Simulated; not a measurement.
# CoGe (doublet): PBE, BLYP, r2SCAN, B97M-V, PBE0, B3LYP, wB97M-V over vertical spin and charge gaps, def2-QZVPP

How well do these functionals follow the top wave-function level for CoGe (doublet) over vertical spin and charge gaps?

Program: an electronic-structure code, Gaussian basis. Level of theory: def2-QZVPP, all electrons in the functionals. These are calculated values, not measurements.

The runs, in order: PBE, BLYP, r2SCAN, B97M-V, PBE0, B3LYP, wB97M-V, at charge 0, doublet; charge 0, quartet; charge 1, singlet; charge 1, triplet.

8 further runs of the same task are left out: 8 set aside as unsound or not needed.

## 1. What is computed

The geometry is a PBE0/def2-TZVP stationary point (not a proven minimum). No spin-orbit coupling is included. The filled d shell of Ge may be among the frozen orbitals whatever the setting's name suggests; the logs give the count.

2 atoms, charge 0, spin multiplicity 2.

Atoms are counted from 1 here; the program's logs count them from 0.

Bond lengths: Co1–Ge2 2.243 Å.

Geometry (Å):

```
Co    0.0000    0.0000    0.0000
Ge    0.0000    0.0000    2.2430
```

No dispersion term is added; B97M-V, wB97M-V hold VV10 nonlocal correlation. B3LYP takes the VWN-RPA correlation.

The geometry shown and the zero of energy belong to the point charge 0, doublet. The yardstick, RCCSD(T), and other wave-function levels (R restricted, U unrestricted, valence and pair active spaces) come from earlier runs.

## 2. PBE, charge 0, doublet

Input file in.yaml:

```yaml
crystal:
  periodic: [false, false, false]
  atoms:
    - {symbol: Co, position_ang: [0.000000, 0.000000, 0.000000]}
    - {symbol: Ge, position_ang: [0.000000, 0.000000, 2.243000]}
basis:
  gaussian: {orbitals: "def2-QZVPP.json"}
magnetization: {spin_polarized: true, initial_magnetization: 1}
hamiltonian: {xc: {name: PBE}}
output: {orbitals: {seedname: orbitals}}
```

Launch:

```sh
> dft run in.yaml --threads 2 --pin off --events-out ev --progress --plain --max-ram 15360MiB --backend cuda --devices 0, --max-vram 18GiB
```

What it wrote (excerpt; [...] marks lines left out):

```text
Functional definition: PBE
  name "PBE"
  cite "Perdew, Burke & Ernzerhof, Phys. Rev. Lett. 77, 3865 (1996) doi:10.1103/PhysRevLett.77.3865"
  parent pbe
[...]
1037 factors; their error is unknown
[...]
mean field -94131.81202313 eV, -3459.2802870163 hartree, gradient 1.4e-5 eV, S^2 1.362167; 19 other end points of the search recorded, 0 dependent functions left out
reference -94131.81205708 eV, -3459.2802882639 hartree; 30, 29 occupied and 159, 160 virtual orbitals, 1037 factors
Total energy: -94131.81205708 eV, -3459.2802882639 hartree
```

Run time: 27 s. Hardware: 1 × H100 (card shared with other runs) with 2 threads of AMD EPYC 7R13, shared host; peak host memory 0.9 GiB.

From the report: ⟨S²⟩ of the determinant 1.362 (pure doublet: 0.75). The determinant is far from a pure spin state, so its energy mixes those of several spin states (harmless only where they are near-degenerate, as at dissociation).

## 3. PBE, charge 0, quartet

Edit in.yaml of step 2 so:

```diff
@@ -7,3 +7,3 @@
   gaussian: {orbitals: "def2-QZVPP.json"}
-magnetization: {spin_polarized: true, initial_magnetization: 1}
+magnetization: {spin_polarized: true, initial_magnetization: 3}
 hamiltonian: {xc: {name: PBE}}
```

Same command.

What it wrote (excerpt; [...] marks lines left out):

```text
Functional definition: PBE
  name "PBE"
  cite "Perdew, Burke & Ernzerhof, Phys. Rev. Lett. 77, 3865 (1996) doi:10.1103/PhysRevLett.77.3865"
  parent pbe
[...]
1037 factors; their error is unknown
[...]
mean field -94131.31176741 eV, -3459.2619029576 hartree, gradient 3.9e-6 eV, S^2 3.836940; 17 other end points of the search recorded, 0 dependent functions left out
reference -94131.31180481 eV, -3459.2619043319 hartree; 31, 28 occupied and 158, 161 virtual orbitals, 1037 factors
Total energy: -94131.31180481 eV, -3459.2619043319 hartree
```

Wall time 10 s (1 × H100 (card shared with other runs) with 2 threads of AMD EPYC 7R13, shared host); peak host memory 0.87 GiB.

From the report: ⟨S²⟩ of the determinant 3.837 (pure quartet: 3.75).

From charge 0, doublet: +0.500 eV.

## 4. PBE, charge 1, singlet

Edit in.yaml of step 3 so:

```diff
@@ -7,3 +7,4 @@
   gaussian: {orbitals: "def2-QZVPP.json"}
-magnetization: {spin_polarized: true, initial_magnetization: 3}
+total_charge: 1
+magnetization: {spin_polarized: true, initial_magnetization: 0}
 hamiltonian: {xc: {name: PBE}}
```

Same command.

What it wrote (excerpt; [...] marks lines left out):

```text
Functional definition: PBE
  name "PBE"
  cite "Perdew, Burke & Ernzerhof, Phys. Rev. Lett. 77, 3865 (1996) doi:10.1103/PhysRevLett.77.3865"
  parent pbe
[...]
1037 factors; their error is unknown
[...]
mean field -94124.25846807 eV, -3459.0026989878 hartree, gradient 2.9e-6 eV, S^2 1.273532; 16 other end points of the search recorded, 0 dependent functions left out
reference -94124.25850950 eV, -3459.0027005102 hartree; 29, 29 occupied and 160, 160 virtual orbitals, 1037 factors
Total energy: -94124.25850950 eV, -3459.0027005102 hartree
```

Wall time 20 s (1 × H100 (card shared with other runs) with 2 threads of AMD EPYC 7R13, shared host); peak host memory 0.89 GiB.

From the report: ⟨S²⟩ of the determinant 1.274 (pure singlet: 0.00). The determinant is far from a pure spin state, so its energy mixes those of several spin states (harmless only where they are near-degenerate, as at dissociation).

From charge 0, doublet: +7.554 eV.

## 5. PBE, charge 1, triplet

Edit in.yaml of step 4 so:

```diff
@@ -8,3 +8,3 @@
 total_charge: 1
-magnetization: {spin_polarized: true, initial_magnetization: 0}
+magnetization: {spin_polarized: true, initial_magnetization: 2}
 hamiltonian: {xc: {name: PBE}}
```

The command is unchanged.

What it wrote (excerpt; [...] marks lines left out):

```text
Functional definition: PBE
  name "PBE"
  cite "Perdew, Burke & Ernzerhof, Phys. Rev. Lett. 77, 3865 (1996) doi:10.1103/PhysRevLett.77.3865"
  parent pbe
[...]
1037 factors; their error is unknown
[...]
mean field -94124.68619489 eV, -3459.0184176584 hartree, gradient 1.2e-5 eV, S^2 2.137099; 12 other end points of the search recorded, 0 dependent functions left out
reference -94124.68623412 eV, -3459.0184191003 hartree; 30, 28 occupied and 159, 161 virtual orbitals, 1037 factors
Total energy: -94124.68623412 eV, -3459.0184191003 hartree
```

Wall time 5.5 s (1 × H100 (card shared with other runs) with 2 threads of AMD EPYC 7R13, shared host); peak host memory 0.86 GiB.

From the report: ⟨S²⟩ of the determinant 2.137 (pure triplet: 2.00).

From charge 0, doublet: +7.126 eV.

## 6. BLYP, charge 0, doublet

Input file in.yaml:

```yaml
crystal:
  periodic: [false, false, false]
  atoms:
    - {symbol: Co, position_ang: [0.000000, 0.000000, 0.000000]}
    - {symbol: Ge, position_ang: [0.000000, 0.000000, 2.243000]}
basis:
  gaussian: {orbitals: "def2-QZVPP.json"}
magnetization: {spin_polarized: true, initial_magnetization: 1}
hamiltonian: {xc: {name: BLYP}}
```

Same command.

What it wrote (excerpt; [...] marks lines left out):

```text
Functional definition: BLYP
  name "BLYP"
  cite "Becke, Phys. Rev. A 38, 3098 (1988) doi:10.1103/PhysRevA.38.3098"
  cite "Lee, Yang & Parr, Phys. Rev. B 37, 785 (1988) doi:10.1103/PhysRevB.37.785"
[...]
1037 factors; their error is unknown
[...]
mean field -94150.88886682 eV, -3459.9813480911 hartree, gradient 1.6e-5 eV, S^2 1.257071; 19 other end points of the search recorded, 0 dependent functions left out
reference -94150.88910216 eV, -3459.9813567395 hartree; 30, 29 occupied and 159, 160 virtual orbitals, 1037 factors
Total energy: -94150.88910216 eV, -3459.9813567395 hartree
```

Wall time 15 s (1 × H100 (card shared with other runs) with 2 threads of AMD EPYC 7R13, shared host); peak host memory 0.86 GiB.

From the report: ⟨S²⟩ of the determinant 1.257 (pure doublet: 0.75). The determinant is far from a pure spin state, so its energy mixes those of several spin states (harmless only where they are near-degenerate, as at dissociation).

## 7. BLYP, charge 0, quartet

Edit in.yaml of step 6 so:

```diff
@@ -7,3 +7,3 @@
   gaussian: {orbitals: "def2-QZVPP.json"}
-magnetization: {spin_polarized: true, initial_magnetization: 1}
+magnetization: {spin_polarized: true, initial_magnetization: 3}
 hamiltonian: {xc: {name: BLYP}}
```

Launched as before.

What it wrote (excerpt; [...] marks lines left out):

```text
Functional definition: BLYP
  name "BLYP"
  cite "Becke, Phys. Rev. A 38, 3098 (1988) doi:10.1103/PhysRevA.38.3098"
  cite "Lee, Yang & Parr, Phys. Rev. B 37, 785 (1988) doi:10.1103/PhysRevB.37.785"
[...]
1037 factors; their error is unknown
[...]
mean field -94150.32714420 eV, -3459.9607051654 hartree, gradient 3.5e-6 eV, S^2 3.822953; 16 other end points of the search recorded, 0 dependent functions left out
reference -94150.32738448 eV, -3459.9607139958 hartree; 31, 28 occupied and 158, 161 virtual orbitals, 1037 factors
Total energy: -94150.32738448 eV, -3459.9607139958 hartree
```

It took 10 s on 1 × H100 (card shared with other runs) with 2 threads of AMD EPYC 7R13, shared host; peak host memory 0.87 GiB.

From the report: ⟨S²⟩ of the determinant 3.823 (pure quartet: 3.75).

From charge 0, doublet: +0.562 eV.

## 8. BLYP, charge 1, singlet

Edit in.yaml of step 7 so:

```diff
@@ -7,3 +7,4 @@
   gaussian: {orbitals: "def2-QZVPP.json"}
-magnetization: {spin_polarized: true, initial_magnetization: 3}
+total_charge: 1
+magnetization: {spin_polarized: true, initial_magnetization: 0}
 hamiltonian: {xc: {name: BLYP}}
```

Same command.

What it wrote (excerpt; [...] marks lines left out):

```text
Functional definition: BLYP
  name "BLYP"
  cite "Becke, Phys. Rev. A 38, 3098 (1988) doi:10.1103/PhysRevA.38.3098"
  cite "Lee, Yang & Parr, Phys. Rev. B 37, 785 (1988) doi:10.1103/PhysRevB.37.785"
[...]
1037 factors; their error is unknown
[...]
mean field -94143.40876491 eV, -3459.7064594159 hartree, gradient 5.3e-6 eV, S^2 1.162048; 16 other end points of the search recorded, 0 dependent functions left out
reference -94143.40902644 eV, -3459.7064690272 hartree; 29, 29 occupied and 160, 160 virtual orbitals, 1037 factors
Total energy: -94143.40902644 eV, -3459.7064690272 hartree
```

Wall time 15 s (1 × H100 (card shared with other runs) with 2 threads of AMD EPYC 7R13, shared host); peak host memory 0.89 GiB.

From the report: ⟨S²⟩ of the determinant 1.162 (pure singlet: 0.00). The determinant is far from a pure spin state, so its energy mixes those of several spin states (harmless only where they are near-degenerate, as at dissociation).

From charge 0, doublet: +7.480 eV.

## 9. BLYP, charge 1, triplet

Edit in.yaml of step 8 so:

```diff
@@ -8,3 +8,3 @@
 total_charge: 1
-magnetization: {spin_polarized: true, initial_magnetization: 0}
+magnetization: {spin_polarized: true, initial_magnetization: 2}
 hamiltonian: {xc: {name: BLYP}}
```

Same command.

What it wrote (excerpt; [...] marks lines left out):

```text
Functional definition: BLYP
  name "BLYP"
  cite "Becke, Phys. Rev. A 38, 3098 (1988) doi:10.1103/PhysRevA.38.3098"
  cite "Lee, Yang & Parr, Phys. Rev. B 37, 785 (1988) doi:10.1103/PhysRevB.37.785"
[...]
1037 factors; their error is unknown
[...]
mean field -94143.82741687 eV, -3459.7218445917 hartree, gradient 2.0e-5 eV, S^2 2.118263; 7 other end points of the search recorded, 0 dependent functions left out
reference -94143.82767764 eV, -3459.7218541751 hartree; 30, 28 occupied and 159, 161 virtual orbitals, 1037 factors
Total energy: -94143.82767764 eV, -3459.7218541751 hartree
```

It took 8 s on 1 × H100 (card shared with other runs) with 2 threads of AMD EPYC 7R13, shared host; peak host memory 0.86 GiB.

From the report: ⟨S²⟩ of the determinant 2.118 (pure triplet: 2.00).

From charge 0, doublet: +7.061 eV.

## 10. r2SCAN, charge 0, doublet

Input file in.yaml:

```yaml
crystal:
  periodic: [false, false, false]
  atoms:
    - {symbol: Co, position_ang: [0.000000, 0.000000, 0.000000]}
    - {symbol: Ge, position_ang: [0.000000, 0.000000, 2.243000]}
basis:
  gaussian: {orbitals: "def2-QZVPP.json"}
magnetization: {spin_polarized: true, initial_magnetization: 1}
hamiltonian: {xc: {name: r2SCAN}}
```

Same command.

What it wrote (excerpt; [...] marks lines left out):

```text
Functional definition: r2SCAN
  name "r2SCAN"
  cite "Furness, Kaplan, Ning, Perdew & Sun, J. Phys. Chem. Lett. 11, 8208 (2020) doi:10.1021/acs.jpclett.0c02405"
  cite "Furness, Kaplan, Ning, Perdew & Sun, J. Phys. Chem. Lett. 11, 9248 (2020) doi:10.1021/acs.jpclett.0c03077"
  parent r2scan
[...]
1037 factors; their error is unknown
[...]
mean field -94145.48121787 eV, -3459.7826206576 hartree, gradient 4.8e-6 eV, S^2 1.805600; 19 other end points of the search recorded, 0 dependent functions left out
reference -94145.48123746 eV, -3459.7826213775 hartree; 30, 29 occupied and 159, 160 virtual orbitals, 1037 factors
Total energy: -94145.48123746 eV, -3459.7826213775 hartree
```

It took 25 s on 1 × H100 (card shared with other runs) with 2 threads of AMD EPYC 7R13, shared host; peak host memory 0.9 GiB.

From the report: ⟨S²⟩ of the determinant 1.806 (pure doublet: 0.75). The determinant is far from a pure spin state, so its energy mixes those of several spin states (harmless only where they are near-degenerate, as at dissociation).

## 11. r2SCAN, charge 0, quartet

Edit in.yaml of step 10 so:

```diff
@@ -7,3 +7,3 @@
   gaussian: {orbitals: "def2-QZVPP.json"}
-magnetization: {spin_polarized: true, initial_magnetization: 1}
+magnetization: {spin_polarized: true, initial_magnetization: 3}
 hamiltonian: {xc: {name: r2SCAN}}
```

The command is unchanged.

What it wrote (excerpt; [...] marks lines left out):

```text
Functional definition: r2SCAN
  name "r2SCAN"
  cite "Furness, Kaplan, Ning, Perdew & Sun, J. Phys. Chem. Lett. 11, 8208 (2020) doi:10.1021/acs.jpclett.0c02405"
  cite "Furness, Kaplan, Ning, Perdew & Sun, J. Phys. Chem. Lett. 11, 9248 (2020) doi:10.1021/acs.jpclett.0c03077"
  parent r2scan
[...]
1037 factors; their error is unknown
[...]
mean field -94145.17540088 eV, -3459.7713820906 hartree, gradient 4.9e-6 eV, S^2 3.968849; 10 other end points of the search recorded, 0 dependent functions left out
reference -94145.17542137 eV, -3459.7713828436 hartree; 31, 28 occupied and 158, 161 virtual orbitals, 1037 factors
Total energy: -94145.17542137 eV, -3459.7713828436 hartree
```

Wall time 8.5 s (1 × H100 (card shared with other runs) with 2 threads of AMD EPYC 7R13, shared host); peak host memory 0.88 GiB.

From the report: ⟨S²⟩ of the determinant 3.969 (pure quartet: 3.75).

From charge 0, doublet: +0.306 eV.

## 12. r2SCAN, charge 1, singlet

Edit in.yaml of step 11 so:

```diff
@@ -7,3 +7,4 @@
   gaussian: {orbitals: "def2-QZVPP.json"}
-magnetization: {spin_polarized: true, initial_magnetization: 3}
+total_charge: 1
+magnetization: {spin_polarized: true, initial_magnetization: 0}
 hamiltonian: {xc: {name: r2SCAN}}
```

The command is unchanged.

What it wrote (excerpt; [...] marks lines left out):

```text
Functional definition: r2SCAN
  name "r2SCAN"
  cite "Furness, Kaplan, Ning, Perdew & Sun, J. Phys. Chem. Lett. 11, 8208 (2020) doi:10.1021/acs.jpclett.0c02405"
  cite "Furness, Kaplan, Ning, Perdew & Sun, J. Phys. Chem. Lett. 11, 9248 (2020) doi:10.1021/acs.jpclett.0c03077"
  parent r2scan
[...]
1037 factors; their error is unknown
[...]
mean field -94137.87308522 eV, -3459.5030269396 hartree, gradient 3.9e-6 eV, S^2 1.700920; 20 other end points of the search recorded, 0 dependent functions left out
reference -94137.87310219 eV, -3459.5030275634 hartree; 29, 29 occupied and 160, 160 virtual orbitals, 1037 factors
Total energy: -94137.87310219 eV, -3459.5030275634 hartree
```

Run time: 15 s. Hardware: 1 × H100 (card shared with other runs) with 2 threads of AMD EPYC 7R13, shared host; peak host memory 0.91 GiB.

From the report: ⟨S²⟩ of the determinant 1.701 (pure singlet: 0.00). The determinant is far from a pure spin state, so its energy mixes those of several spin states (harmless only where they are near-degenerate, as at dissociation).

From charge 0, doublet: +7.608 eV.

(Part 1 of 3 ends here.)
